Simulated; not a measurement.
# TiB+ (triplet): PBE, r2SCAN, PBE0, B3LYP, wB97M-V, B2PLYP, PBE-QIDH, RPA-PBE over vertical gaps between states, def2-SVP

How well do these functionals follow the top wave-function level for TiB+ (triplet) over vertical gaps between states?

Method: def2-SVP, all electrons in the functionals, frozen cores in the correlation of double hybrids and RPA; program: unnamed code, Gaussian basis.

Plan: PBE, r2SCAN, PBE0, B3LYP, wB97M-V, B2PLYP, PBE-QIDH, RPA-PBE, at charge 1, triplet; charge 1, singlet; charge 1, quintet (not every functional at every point).

20 further runs of the same task are left out: 6 for a known fault of the program, 5 that didn't finish, 9 set aside as unsound or not needed. Runs told in other sessions of the task aren't counted.

**1. The system**

The geometry is a PBE0/def2-TZVP stationary point (not a proven minimum).

2 atoms, charge 1, spin multiplicity 3.

Atoms are counted from 1 here; the program's logs count them from 0.

Bond lengths: Ti1–B2 2.101 Å.

No dispersion term is added; wB97M-V holds VV10 nonlocal correlation. B3LYP takes the VWN-RPA correlation.

The geometry shown and the zero of energy belong to the point charge 1, triplet. The yardstick, UCCSD(T), and other wave-function levels (R restricted, U unrestricted, valence and pair active spaces) come from earlier runs.

**2. PBE, charge 1, triplet**

Input file in.yaml:

```yaml
crystal:
  periodic: [false, false, false]
  atoms:
    - {symbol: Ti, position_ang: [0.000000, 0.000000, 0.000000]}
    - {symbol: B, position_ang: [0.000000, 0.000000, 2.101000]}
basis:
  gaussian: {orbitals: def2-SVP}
total_charge: 1
magnetization: {spin_polarized: true, initial_magnetization: 2}
hamiltonian: {xc: {name: PBE}}
output: {orbitals: {seedname: orbitals}}
```

Started as:

```
$ dft run in.yaml --threads 1 --pin off --events-out ev --progress --plain --max-ram 2393MiB
```

Log, cut to the lines that bear on the results:

```text
Functional definition: PBE
  name "PBE"
  cite "Perdew, Burke & Ernzerhof, Phys. Rev. Lett. 77, 3865 (1996) doi:10.1103/PhysRevLett.77.3865"
  parent pbe
[...]
534 factors; their error is unknown
[...]
mean field -23767.45479471 eV, -873.4378535461 hartree, gradient 6.9e-6 eV, S^2 3.009089; 24 other end points of the search recorded, 0 dependent functions left out
reference -23767.45484512 eV, -873.4378553985 hartree; 14, 12 occupied and 31, 33 virtual orbitals, 534 factors
Total energy: -23767.45484512 eV, -873.4378553985 hartree
```

Run time: 43 s. Hardware: 1 thread of Arm Neoverse V2, shared host.

From the report: ⟨S²⟩ of the determinant 3.009 (pure triplet: 2.00). The determinant of PBE (⟨S²⟩ 3.01) is far from a pure spin state, so its energy mixes those of several spin states; that is harmless only where they are near-degenerate.

**3. PBE, charge 1, singlet**

in.yaml: that of step 2 with these lines changed.

```diff
@@ -8,3 +8,3 @@
 total_charge: 1
-magnetization: {spin_polarized: true, initial_magnetization: 2}
+magnetization: {spin_polarized: true, initial_magnetization: 0}
 hamiltonian: {xc: {name: PBE}}
```

Launched as before.

Log, cut to the lines that bear on the results:

```text
Functional definition: PBE
  name "PBE"
  cite "Perdew, Burke & Ernzerhof, Phys. Rev. Lett. 77, 3865 (1996) doi:10.1103/PhysRevLett.77.3865"
  parent pbe
[...]
534 factors; their error is unknown
[...]
mean field -23767.23179105 eV, -873.4296583127 hartree, gradient 6.9e-6 eV, S^2 1.800221; 29 other end points of the search recorded, 0 dependent functions left out
reference -23767.23184520 eV, -873.4296603026 hartree; 13, 13 occupied and 32, 32 virtual orbitals, 534 factors
Total energy: -23767.23184520 eV, -873.4296603026 hartree
```

Wall time 49 s (1 thread of Arm Neoverse V2, shared host).

From the report: ⟨S²⟩ of the determinant 1.800 (pure singlet: 0.00). The determinant of PBE (⟨S²⟩ 1.80) is far from a pure spin state, so its energy mixes those of several spin states; that is harmless only where they are near-degenerate.

From charge 1, triplet: +21.5 kJ/mol.

**4. PBE, charge 1, quintet**

in.yaml: that of step 3 with these lines changed.

```diff
@@ -8,3 +8,3 @@
 total_charge: 1
-magnetization: {spin_polarized: true, initial_magnetization: 0}
+magnetization: {spin_polarized: true, initial_magnetization: 4}
 hamiltonian: {xc: {name: PBE}}
```

The command is unchanged.

Log, cut to the lines that bear on the results:

```text
Functional definition: PBE
  name "PBE"
  cite "Perdew, Burke & Ernzerhof, Phys. Rev. Lett. 77, 3865 (1996) doi:10.1103/PhysRevLett.77.3865"
  parent pbe
[...]
534 factors; their error is unknown
[...]
mean field -23767.97826216 eV, -873.4570906201 hartree, gradient 6.3e-6 eV, S^2 6.003128; 9 other end points of the search recorded, 0 dependent functions left out
reference -23767.97832518 eV, -873.4570929362 hartree; 15, 11 occupied and 30, 34 virtual orbitals, 534 factors
Total energy: -23767.97832518 eV, -873.4570929362 hartree
```

Run time: 9.5 s. Hardware: 1 thread of Arm Neoverse V2, shared host.

From the report: ⟨S²⟩ of the determinant 6.003 (pure quintet: 6.00).

From charge 1, triplet: -50.5 kJ/mol.

**5. r2SCAN, charge 1, triplet**

Input file in.yaml:

```yaml
crystal:
  periodic: [false, false, false]
  atoms:
    - {symbol: Ti, position_ang: [0.000000, 0.000000, 0.000000]}
    - {symbol: B, position_ang: [0.000000, 0.000000, 2.101000]}
basis:
  gaussian: {orbitals: def2-SVP}
total_charge: 1
magnetization: {spin_polarized: true, initial_magnetization: 2}
hamiltonian: {xc: {name: r2SCAN}}
```

The command is unchanged.

Log, cut to the lines that bear on the results:

```text
Functional definition: r2SCAN
  name "r2SCAN"
  cite "Furness, Kaplan, Ning, Perdew & Sun, J. Phys. Chem. Lett. 11, 8208 (2020) doi:10.1021/acs.jpclett.0c02405"
  cite "Furness, Kaplan, Ning, Perdew & Sun, J. Phys. Chem. Lett. 11, 9248 (2020) doi:10.1021/acs.jpclett.0c03077"
  parent r2scan
[...]
534 factors; their error is unknown
[...]
mean field -23773.51954967 eV, -873.6607291800 hartree, gradient 6.2e-6 eV, S^2 3.020852; 36 other end points of the search recorded, 0 dependent functions left out
reference -23773.51957257 eV, -873.6607300217 hartree; 14, 12 occupied and 31, 33 virtual orbitals, 534 factors
Total energy: -23773.51957257 eV, -873.6607300217 hartree
```

Wall time 2.1 min (1 thread of Arm Neoverse V2, shared host).

From the report: ⟨S²⟩ of the determinant 3.021 (pure triplet: 2.00). The determinant of r2SCAN (⟨S²⟩ 3.02) is far from a pure spin state, so its energy mixes those of several spin states; that is harmless only where they are near-degenerate.

**6. r2SCAN, charge 1, singlet**

in.yaml: that of step 5 with these lines changed.

```diff
@@ -8,3 +8,3 @@
 total_charge: 1
-magnetization: {spin_polarized: true, initial_magnetization: 2}
+magnetization: {spin_polarized: true, initial_magnetization: 0}
 hamiltonian: {xc: {name: r2SCAN}}
```

The command is unchanged.

Log, cut to the lines that bear on the results:

```text
Functional definition: r2SCAN
  name "r2SCAN"
  cite "Furness, Kaplan, Ning, Perdew & Sun, J. Phys. Chem. Lett. 11, 8208 (2020) doi:10.1021/acs.jpclett.0c02405"
  cite "Furness, Kaplan, Ning, Perdew & Sun, J. Phys. Chem. Lett. 11, 9248 (2020) doi:10.1021/acs.jpclett.0c03077"
  parent r2scan
[...]
534 factors; their error is unknown
[...]
mean field -23773.23167473 eV, -873.6501499711 hartree, gradient 1.3e-6 eV, S^2 1.942222; 27 other end points of the search recorded, 0 dependent functions left out
reference -23773.23170524 eV, -873.6501510924 hartree; 13, 13 occupied and 32, 32 virtual orbitals, 534 factors
Total energy: -23773.23170524 eV, -873.6501510924 hartree
```

Run time: 2.2 min. Hardware: 1 thread of Arm Neoverse V2, shared host.

From the report: ⟨S²⟩ of the determinant 1.942 (pure singlet: 0.00). The determinant of r2SCAN (⟨S²⟩ 1.94) is far from a pure spin state, so its energy mixes those of several spin states; that is harmless only where they are near-degenerate.

From charge 1, triplet: +27.8 kJ/mol.

**7. r2SCAN, charge 1, quintet**

in.yaml: that of step 6 with these lines changed.

```diff
@@ -8,3 +8,4 @@
 total_charge: 1
-magnetization: {spin_polarized: true, initial_magnetization: 0}
+magnetization: {spin_polarized: true, initial_magnetization: 4}
 hamiltonian: {xc: {name: r2SCAN}}
+output: {forces: true}
```

The command is unchanged.

Log, cut to the lines that bear on the results:

```text
Functional definition: r2SCAN
  name "r2SCAN"
  cite "Furness, Kaplan, Ning, Perdew & Sun, J. Phys. Chem. Lett. 11, 8208 (2020) doi:10.1021/acs.jpclett.0c02405"
  cite "Furness, Kaplan, Ning, Perdew & Sun, J. Phys. Chem. Lett. 11, 9248 (2020) doi:10.1021/acs.jpclett.0c03077"
  parent r2scan
[...]
534 factors; their error is unknown
[...]
mean field -23774.01995250 eV, -873.6791186450 hartree, gradient 3.7e-6 eV, S^2 6.005490; 14 other end points of the search recorded, 0 dependent functions left out
[...]
reference -23774.01998635 eV, -873.6791198888 hartree; 15, 11 occupied and 30, 34 virtual orbitals, 534 factors
Total energy: -23774.01998635 eV, -873.6791198888 hartree
Atom 0 at     0.000000     0.000000     0.000000 Å, force     0.000000     0.000000     0.341544 eV/Å
Atom 1 at     0.000000     0.000000     2.101000 Å, force    -0.000000    -0.000000    -0.341544 eV/Å
Dipole moment:    -0.000000     0.000000    -0.731911 e Å
```

It took 32 s on 1 thread of Arm Neoverse V2, shared host.

From the report: ⟨S²⟩ of the determinant 6.005 (pure quintet: 6.00).

From charge 1, triplet: -48.3 kJ/mol.

**8. PBE0, charge 1, triplet**

in.yaml: that of step 7 with these lines changed.

```diff
@@ -8,4 +8,4 @@
 total_charge: 1
-magnetization: {spin_polarized: true, initial_magnetization: 4}
-hamiltonian: {xc: {name: r2SCAN}}
-output: {forces: true}
+magnetization: {spin_polarized: true, initial_magnetization: 2}
+hamiltonian: {xc: {name: PBE0}}
+output: {orbitals: {seedname: orbitals}}
```

Launched as before.

Log, cut to the lines that bear on the results:

```text
Functional definition: PBE0
  name "PBE0"
  cite "Adamo & Barone, J. Chem. Phys. 110, 6158 (1999) doi:10.1063/1.478522"
  cite "Perdew, Burke & Ernzerhof, Phys. Rev. Lett. 77, 3865 (1996) doi:10.1103/PhysRevLett.77.3865"
  parent pbe
[...]
494 factors; integrals over basis functions are off by at most 1.3e-3 eV
[...]
mean field -23768.21446329 eV, -873.4657708513 hartree, gradient 2.1e-6 eV, S^2 3.010031; 20 other end points of the search recorded, 0 dependent functions left out
reference -23768.21450181 eV, -873.4657722670 hartree; 14, 12 occupied and 31, 33 virtual orbitals, 494 factors
Total energy: -23768.21450181 eV, -873.4657722670 hartree
```

Run time: 39 s. Hardware: 1 thread of Arm Neoverse V2, shared host.

From the report: ⟨S²⟩ of the determinant 3.010 (pure triplet: 2.00). The determinant of PBE0 (⟨S²⟩ 3.01) is far from a pure spin state, so its energy mixes those of several spin states; that is harmless only where they are near-degenerate.

Orbitals, density, ELF and potential are computed afterwards from the orbital file.

Frontier orbitals at PBE0/def2-SVP (alpha spin), with the share of their density that lies nearest to each atom:

```csv
orbital,energy (eV),lies on
HOMO,-11.34,Ti1 68 %; B2 32 %
LUMO,-7.83,Ti1 87 %; B2 13 %
```

ELF in a plane through or near 2 of the atoms.

Ten even steps from ' ' (0.00) to '@' (0.99):
```
                                                        
                                                        
                          ....::......                  
                        ..::--====--::::::::..          
                        ..::==++++==--------::..        
            ..............--++####**++******++--::      
            ..::======--::::**%%%%##**##%%%%%%**==::    
            ..==##%%%%##==::**@@##**==##@@@@@@%%##--    
            ::++%%######++::**%%--....==@@@@@@@@%%==..  
            ::++++++--++++..**##--++##--%%@@@@@@%%++..  
            ::++++**==++++..****==**##--%%@@@@@@%%++..  
            ::++%%++**##++::**%%--    ==@@@@@@@@%%++..  
            ..==##%%####==::**%%##++==##@@@@@@%%##--    
            ..::======--::::**%%%%##**##%%%%%%**==::    
            ..............--++####**++******++--::      
                        ..::==++++====------::..        
                        ..::--====--::::::::..          
                          ....::......                  
                                                        
                                                        
```
The map spans 7.3 Å across and 5.2 Å up, centred on the molecule. Atoms in the plane (x, y in Å): Ti1 (-1.1, 0.0), B2 (1.1, 0.0).

On the surface of density 0.002 e/bohr³ the electrostatic potential runs from 3.46 V near B2 to 12.07 V near Ti1.

The spin density lies nearest to Ti1 68 %; B2 32 % (both signs).

**9. PBE0, charge 1, singlet**

in.yaml: that of step 8 with these lines changed.

```diff
@@ -8,3 +8,3 @@
 total_charge: 1
-magnetization: {spin_polarized: true, initial_magnetization: 2}
+magnetization: {spin_polarized: true, initial_magnetization: 0}
 hamiltonian: {xc: {name: PBE0}}
```

The command is unchanged.

Log, cut to the lines that bear on the results:

```text
Functional definition: PBE0
  name "PBE0"
  cite "Adamo & Barone, J. Chem. Phys. 110, 6158 (1999) doi:10.1063/1.478522"
  cite "Perdew, Burke & Ernzerhof, Phys. Rev. Lett. 77, 3865 (1996) doi:10.1103/PhysRevLett.77.3865"
  parent pbe
[...]
494 factors; integrals over basis functions are off by at most 1.3e-3 eV
[...]
mean field -23767.91208917 eV, -873.4546588076 hartree, gradient 5.5e-6 eV, S^2 1.972844; 28 other end points of the search recorded, 0 dependent functions left out
reference -23767.91213472 eV, -873.4546604816 hartree; 13, 13 occupied and 32, 32 virtual orbitals, 494 factors
Total energy: -23767.91213472 eV, -873.4546604816 hartree
```

It took 54 s on 1 thread of Arm Neoverse V2, shared host.

From the report: ⟨S²⟩ of the determinant 1.973 (pure singlet: 0.00). The determinant of PBE0 (⟨S²⟩ 1.97) is far from a pure spin state, so its energy mixes those of several spin states; that is harmless only where they are near-degenerate.

From charge 1, triplet: +29.2 kJ/mol.

Orbitals, density, ELF and potential are computed afterwards from the orbital file.

Frontier orbitals at PBE0/def2-SVP (alpha spin), with the share of their density that lies nearest to each atom:

```csv
orbital,energy (eV),lies on
HOMO-1,-11.11,B2 73 %; Ti1 27 %
HOMO,-10.90,B2 55 %; Ti1 45 %
LUMO,-7.98,B2 67 %; Ti1 33 %
```

ELF in a plane through or near 2 of the atoms.

Ten even steps from '0' (0.00) to '9' (0.98):
```
0000000000000000000000000000
0000000000000011110000000000
0000000000001234332211000000
0000000000001356655443200000
0000000000001367776654311000
0000000000111378887777532000
0000000013321379988898864100
0000001257763279876899976200
0000002576775268411499987300
0000002665356266357389987410
0000002657466266467389997410
0000001576675268311499987310
0000001367652279865899976200
0000000134211279888888864100
0000000111000378887777532000
0000000000001367766654310000
0000000000001356655443200000
0000000000000234332211000000
0000000000000111100000000000
0000000000000000000000000000
```
The map spans 7.3 Å across and 5.2 Å up, centred on the molecule. Atoms in the plane (x, y in Å): Ti1 (-1.1, 0.0), B2 (1.1, 0.0).

log10 of the density (e/Å³) in the same plane.

Ten even steps from '0' (-4.0) to '9' (2.0):
```
0000000011111111111111100000
0000001112222222222222111000
0000011222333333333322211100
0001122233333344443333222110
0011222333444444444433322110
0012233444444445554444332211
0122334556655555555554433221
0123345667776556666555433221
0123345678887666667655443321
1123346789987666778665543321
1123346789987666788665543321
0123345678877666666655443321
0123345667776556666555433221
0122334556655555555554433221
0012233444444445554444332211
0011223333344444444433322110
0001122333333344443333222110
0000112222333333333322211100
0000001112222222222221111000
0000000011111111111111100000
```
The map spans 7.3 Å across and 5.2 Å up, centred on the molecule. Atoms in the plane (x, y in Å): Ti1 (-1.1, 0.0), B2 (1.1, 0.0).

On the surface of density 0.002 e/bohr³ the electrostatic potential runs from 3.46 V near B2 to 12.18 V near Ti1.

The spin density lies nearest to Ti1 55 % (beta excess); B2 45 %.

**10. PBE0, charge 1, quintet**

in.yaml: that of step 9 with these lines changed.

```diff
@@ -8,4 +8,4 @@
 total_charge: 1
-magnetization: {spin_polarized: true, initial_magnetization: 0}
+magnetization: {spin_polarized: true, initial_magnetization: 4}
 hamiltonian: {xc: {name: PBE0}}
-output: {orbitals: {seedname: orbitals}}
+output: {forces: true, orbitals: {seedname: orbitals}}
```

Same command.

Log, cut to the lines that bear on the results:

```text
Functional definition: PBE0
  name "PBE0"
  cite "Adamo & Barone, J. Chem. Phys. 110, 6158 (1999) doi:10.1063/1.478522"
  cite "Perdew, Burke & Ernzerhof, Phys. Rev. Lett. 77, 3865 (1996) doi:10.1103/PhysRevLett.77.3865"
  parent pbe
[...]
494 factors; integrals over basis functions are off by at most 1.3e-3 eV
[...]
mean field -23768.66889979 eV, -873.4824710847 hartree, gradient 1.5e-5 eV, S^2 6.005203; 3 other end points of the search recorded, 0 dependent functions left out
[...]
reference -23768.66895141 eV, -873.4824729819 hartree; 15, 11 occupied and 30, 34 virtual orbitals, 494 factors
Total energy: -23768.66895141 eV, -873.4824729819 hartree
Atom 0 at     0.000000     0.000000     0.000000 Å, force    -0.000000     0.000000     0.272593 eV/Å
Atom 1 at     0.000000     0.000000     2.101000 Å, force    -0.000000    -0.000000    -0.272593 eV/Å
Dipole moment:    -0.000000     0.000000    -0.710231 e Å
```

It took 3.2 s on 1 thread of Arm Neoverse V2, shared host.

From the report: ⟨S²⟩ of the determinant 6.005 (pure quintet: 6.00).

From charge 1, triplet: -43.8 kJ/mol.

The fields below are evaluated on a grid from the run's orbitals.

Frontier orbitals at PBE0/def2-SVP (alpha spin), with the share of their density that lies nearest to each atom:

```csv
orbital,energy (eV),lies on
HOMO-1,-11.52,Ti1 65 %; B2 35 %
HOMO,-11.41,B2 72 %; Ti1 28 %
LUMO,-8.05,Ti1 96 %
```

ELF in a plane through or near 2 of the atoms.

Ten even steps from ' ' (0.00) to '@' (0.98):
```
                                                        
                                                        
                          ....::........                
                        ..::--====------::::..          
                        ..::==++++++======--::..        
            ..............--++######****##**++--::      
            ..::==++==--::::**%%%%####%%%%%%##++==..    
            ..==##%%%%##--::**%%##**++%%@@@@@@##**::    
            ::++%%####%%++::**%%--....==@@@@@@%%##--    
            ::****++--++**::****--++##--%%@@@@@@%%==..  
            ::**++##==++**::****==**##--%%@@@@@@%%==..  
            ::++%%++**##++::**%%--    ==@@@@@@%%##--    
            ..==##%%%%##--::**%%##++==##@@@@@@##**::    
            ..::==++==--::::**%%%%####%%%%%%##++==..    
            ..............--++######****##**++--::      
                        ..::==++++++======--::..        
                        ..::--====------::::..          
                          ....::........                
                                                        
                                                        
```
The map spans 7.3 Å across and 5.2 Å up, centred on the molecule. Atoms in the plane (x, y in Å): Ti1 (-1.1, 0.0), B2 (1.1, 0.0).

On the surface of density 0.002 e/bohr³ the electrostatic potential runs from 3.61 V near B2 to 12.20 V near Ti1.

The spin density lies nearest to Ti1 64 %; B2 36 %.

**11. B3LYP, charge 1, triplet**

Input file in.yaml:

```yaml
crystal:
  periodic: [false, false, false]
  atoms:
    - {symbol: Ti, position_ang: [0.000000, 0.000000, 0.000000]}
    - {symbol: B, position_ang: [0.000000, 0.000000, 2.101000]}
basis:
  gaussian: {orbitals: def2-SVP}
total_charge: 1
magnetization: {spin_polarized: true, initial_magnetization: 2}
hamiltonian: {xc: {name: B3LYP}}
```

Launched as before.

Log, cut to the lines that bear on the results:

```text
Functional definition: B3LYP
  name "B3LYP"
  cite "Stephens, Devlin, Chabalowski & Frisch, J. Phys. Chem. 98, 11623 (1994) doi:10.1021/j100096a001"
  cite "Becke, Phys. Rev. A 38, 3098 (1988) doi:10.1103/PhysRevA.38.3098"
  cite "Lee, Yang & Parr, Phys. Rev. B 37, 785 (1988) doi:10.1103/PhysRevB.37.785"
  cite "Vosko, Wilk & Nusair, Can. J. Phys. 58, 1200 (1980) doi:10.1139/p80-159"
[...]
494 factors; integrals over basis functions are off by at most 1.3e-3 eV
[...]
mean field -23775.12424807 eV, -873.7197007586 hartree, gradient 1.6e-6 eV, S^2 3.007162; 21 other end points of the search recorded, 0 dependent functions left out
reference -23775.12448052 eV, -873.7197093010 hartree; 14, 12 occupied and 31, 33 virtual orbitals, 494 factors
Total energy: -23775.12448052 eV, -873.7197093010 hartree
```

Run time: 42 s. Hardware: 1 thread of Arm Neoverse V2, shared host.

From the report: ⟨S²⟩ of the determinant 3.007 (pure triplet: 2.00). The determinant of B3LYP (⟨S²⟩ 3.01) is far from a pure spin state, so its energy mixes those of several spin states; that is harmless only where they are near-degenerate.

**12. B3LYP, charge 1, singlet**

in.yaml: that of step 11 with these lines changed.

```diff
@@ -8,3 +8,3 @@
 total_charge: 1
-magnetization: {spin_polarized: true, initial_magnetization: 2}
+magnetization: {spin_polarized: true, initial_magnetization: 0}
 hamiltonian: {xc: {name: B3LYP}}
```

The command is unchanged.

Log, cut to the lines that bear on the results:

```text
Functional definition: B3LYP
  name "B3LYP"
  cite "Stephens, Devlin, Chabalowski & Frisch, J. Phys. Chem. 98, 11623 (1994) doi:10.1021/j100096a001"
  cite "Becke, Phys. Rev. A 38, 3098 (1988) doi:10.1103/PhysRevA.38.3098"
  cite "Lee, Yang & Parr, Phys. Rev. B 37, 785 (1988) doi:10.1103/PhysRevB.37.785"
  cite "Vosko, Wilk & Nusair, Can. J. Phys. 58, 1200 (1980) doi:10.1139/p80-159"
[...]
494 factors; integrals over basis functions are off by at most 1.3e-3 eV
[...]
mean field -23774.85532186 eV, -873.7098179027 hartree, gradient 5.7e-6 eV, S^2 1.954634; 24 other end points of the search recorded, 0 dependent functions left out
reference -23774.85556582 eV, -873.7098268682 hartree; 13, 13 occupied and 32, 32 virtual orbitals, 494 factors
Total energy: -23774.85556582 eV, -873.7098268682 hartree
```

Run time: 62 s. Hardware: 1 thread of Arm Neoverse V2, shared host.

From the report: ⟨S²⟩ of the determinant 1.955 (pure singlet: 0.00). The determinant of B3LYP (⟨S²⟩ 1.95) is far from a pure spin state, so its energy mixes those of several spin states; that is harmless only where they are near-degenerate.

From charge 1, triplet: +25.9 kJ/mol.

(Part 1 of 2 ends here.)
